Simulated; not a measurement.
**The first electron to leave Cm⁶⁺**

Cm⁶⁺ stands in [Rn] 5f4. From which sub-shell is an electron easiest to take? Each removal is a run of its own. The parent's configuration is the lowest that an earlier search found at this level.

Program: a radial shooting solver on a logarithmic mesh, Libxc functionals. Level of theory: scalar-relativistic Kohn-Sham, r2SCAN, spin-polarised, spherical densities, finite nucleus; open shells are filled with parallel spins first. These are calculated values, not measurements, unless marked.

5 further runs of the same task are left out: 1 that didn't finish, 4 set aside as unsound or not needed.

## Step 1: What is computed

| Quantity | Value |
| --- | --- |
| element | curium (Z = 96) |
| charge | +6 |
| electrons | 90 |
| configuration | [Rn] 5f4 |
| nuclear rms radius | 5.8153 fm |

Outer shells as boxes (Hund's rule):

Cm⁶⁺
```
[Rn] core
5f [↑ ][↑ ][↑ ][↑ ][  ][  ][  ]
```

In the logs a row gives level, spin channel, occupation and eigenvalue; Etot, Ekin, Encl (electron-nucleus), Eh (Hartree) and Exc are energies, all in hartree; err is the last residual, it the number of iterations.

## Step 2: The parent, Cm⁶⁺

The parent was computed earlier with the same settings: E = -31195.627886 hartree. Its outer levels (eV):

```csv
level,occupation,energy (eV)
5d up,5,-203.31
5d down,5,-199.33
6s up,1,-129.66
6s down,1,-126.75
6p up,3,-94.564
6p down,3,-92.598
5f up,4,-82.136
5f down,0,-78.209
```

## Step 3: Remove 5f: [Rn] 5f3

Input:

```text
Z 96
configuration [Rn] 5f3
relativity scalar-relativistic
functional r2scan,r2scan
spin polarised
nucleus finite rms 5.8153 fm
c 137.035999084
```

What it wrote:

```text
1s      1   1.0000       -4738.62590387
2s      1   1.0000        -905.34731664
2p      1   3.0000        -741.42824742
3s      1   1.0000        -235.27553813
3p      1   3.0000        -190.08416241
3d      1   5.0000        -153.24038070
4s      1   1.0000         -64.66497130
4p      1   3.0000         -49.87345734
4d      1   5.0000         -35.78283495
4f      1   7.0000         -21.21309943
5s      1   1.0000         -17.66945254
5p      1   3.0000         -12.99208683
5d      1   5.0000          -8.20824138
5f      1   3.0000          -3.69730552
6s      1   1.0000          -5.39338908
6p      1   3.0000          -4.05406857
1s      2   1.0000       -4738.62602039
2s      2   1.0000        -905.34741949
2p      2   3.0000        -741.42813375
3s      2   1.0000        -235.25084911
3p      2   3.0000        -190.05821146
3d      2   5.0000        -153.22062456
4s      2   1.0000         -64.65376596
4p      2   3.0000         -49.86635786
4d      2   5.0000         -35.77363533
4f      2   7.0000         -21.19271935
5s      2   1.0000         -17.59810043
5p      2   3.0000         -12.89477486
5d      2   5.0000          -8.09267933
5f      2   0.0000          -3.58291024
6s      2   1.0000          -5.31074242
6p      2   3.0000          -3.99820947
Etot -31192.270948421377
Ekin 37331.7622052754
Encl -79209.67585981294
Eh 11191.804928009286
Exc -506.16222189312674
err 5.7804996707793015e-06
it 12
```

E − E(parent) = 91.347 eV.

## Step 4: Remove 6p: [Hg] 5f4 6p5

Changes since step 3:

```diff
@@ -1,3 +1,3 @@
 Z 96
-configuration [Rn] 5f3
+configuration [Hg] 5f4 6p5
 relativity scalar-relativistic
```

What it wrote:

```text
1s      1   1.0000       -4738.48201208
2s      1   1.0000        -905.17770002
2p      1   3.0000        -741.26040717
3s      1   1.0000        -235.08691890
3p      1   3.0000        -189.89596630
3d      1   5.0000        -153.05131845
4s      1   1.0000         -64.48083536
4p      1   3.0000         -49.68991231
4d      1   5.0000         -35.59990264
4f      1   7.0000         -21.02953535
5s      1   1.0000         -17.50984209
5p      1   3.0000         -12.84658518
5d      1   5.0000          -8.08230579
5f      1   4.0000          -3.61077866
6s      1   1.0000          -5.34405485
6p      1   3.0000          -4.02329138
1s      2   1.0000       -4738.47866752
2s      2   1.0000        -905.17710143
2p      2   3.0000        -741.25829377
3s      2   1.0000        -235.05398118
3p      2   3.0000        -189.86109801
3d      2   5.0000        -153.02428310
4s      2   1.0000         -64.46347830
4p      2   3.0000         -49.67799556
4d      2   5.0000         -35.58497475
4f      2   7.0000         -21.00009834
5s      2   1.0000         -17.41158482
5p      2   3.0000         -12.71710249
5d      2   5.0000          -7.92679458
5f      2   0.0000          -3.44130074
6s      2   1.0000          -5.18968933
6p      2   2.0000          -3.89719734
Etot -31191.98062009542
Ekin 37330.91505096688
Encl -79223.04114399344
Eh 11206.669513501038
Exc -506.52404056990116
err 2.4964550219439906e-06
it 12
```

E − E(parent) = 99.247 eV.

## Step 5: Remove 6s: [Xe] 4f14 5d10 5f4 6s1 6p6

Changes since step 4:

```diff
@@ -1,3 +1,3 @@
 Z 96
-configuration [Hg] 5f4 6p5
+configuration [Xe] 4f14 5d10 5f4 6s1 6p6
 relativity scalar-relativistic
```

What it wrote:

```text
1s      1   1.0000       -4738.55793634
2s      1   1.0000        -905.25046123
2p      1   3.0000        -741.33247775
3s      1   1.0000        -235.15978710
3p      1   3.0000        -189.96872535
3d      1   5.0000        -153.12401508
4s      1   1.0000         -64.55403716
4p      1   3.0000         -49.76301499
4d      1   5.0000         -35.67299243
4f      1   7.0000         -21.10265316
5s      1   1.0000         -17.58095597
5p      1   3.0000         -12.91720076
5d      1   5.0000          -8.15120469
5f      1   4.0000          -3.66869617
6s      1   1.0000          -5.39100070
6p      1   3.0000          -4.05548487
1s      2   1.0000       -4738.55425619
2s      2   1.0000        -905.24890478
2p      2   3.0000        -741.33048071
3s      2   1.0000        -235.12545325
3p      2   3.0000        -189.93266650
3d      2   5.0000        -153.09593025
4s      2   1.0000         -64.53410820
4p      2   3.0000         -49.74812253
4d      2   5.0000         -35.65477320
4f      2   7.0000         -21.07022864
5s      2   1.0000         -17.47983011
5p      2   3.0000         -12.78213620
5d      2   5.0000          -7.98350223
5f      2   0.0000          -3.48803180
6s      2   0.0000          -5.21303363
6p      2   3.0000          -3.93372018
Etot -31190.696187186957
Ekin 37328.64964692011
Encl -79213.55912968138
Eh 11200.632592585607
Exc -506.4192970112925
err 2.0680372381563035e-06
it 12
```

E − E(parent) = 134.20 eV.

## Step 6: Remove 5d: [Xe] 4f14 5d9 5f4 6s2 6p6

Input:

```text
Z 96
configuration [Xe] 4f14 5d9 5f4 6s2 6p6
relativity scalar-relativistic
functional r2scan,r2scan
spin polarised
nucleus finite rms 5.8153 fm
c 137.035999084
```

What it wrote:

```text
1s      1   1.0000       -4738.83909485
2s      1   1.0000        -905.55485402
2p      1   3.0000        -741.63686615
3s      1   1.0000        -235.43980878
3p      1   3.0000        -190.24833737
3d      1   5.0000        -153.40906859
4s      1   1.0000         -64.81741406
4p      1   3.0000         -50.02304957
4d      1   5.0000         -35.93306719
4f      1   7.0000         -21.36283461
5s      1   1.0000         -17.81265980
5p      1   3.0000         -13.12999597
5d      1   5.0000          -8.33240415
5f      1   4.0000          -3.78600493
6s      1   1.0000          -5.44280827
6p      1   3.0000          -4.08585752
1s      2   1.0000       -4738.83923722
2s      2   1.0000        -905.54145015
2p      2   3.0000        -741.62515204
3s      2   1.0000        -235.40305399
3p      2   3.0000        -190.20892994
3d      2   5.0000        -153.37308098
4s      2   1.0000         -64.79248046
4p      2   3.0000         -50.00630427
4d      2   5.0000         -35.91124799
4f      2   7.0000         -21.32395449
5s      2   1.0000         -17.66436974
5p      2   3.0000         -12.93819877
5d      2   4.0000          -8.11855267
5f      2   0.0000          -3.59388122
6s      2   1.0000          -5.31934117
6p      2   3.0000          -4.00766251
Etot -31187.91599122084
Ekin 37327.28872696801
Encl -79189.54243337587
Eh 11180.295837842088
Exc -505.9581226550664
err 1.8395812831018874e-06
it 12
```

E − E(parent) = 209.85 eV.

## Step 7: Results

```csv
case,final configuration,Δ-SCF (eV),−ε of the level emptied (eV)
remove 5f,[Rn] 5f3,91.347,82.136
remove 6p,[Hg] 5f4 6p5,99.247,92.598
remove 6s,[Xe] 4f14 5d10 5f4 6s1 6p6,134.20,126.75
remove 5d,[Xe] 4f14 5d9 5f4 6s2 6p6,209.85,199.33
```

In words: The 5f electron leaves first, at 91.347 eV; the next cheapest, 6p, costs 99.247 eV. 5f is also the highest occupied level of the parent. NIST lists 97 eV (theoretical); its ground configuration differs from the one found lowest here for the ion. Open shells are spherical and high-spin; term and fine-structure splittings are not resolved. Spin-orbit splitting is averaged out at the scalar-relativistic level.

Cost: 5 timed runs behind this took 0.23 to 0.24 s of wall time each (median 0.23 s), on one thread (processor not recorded).
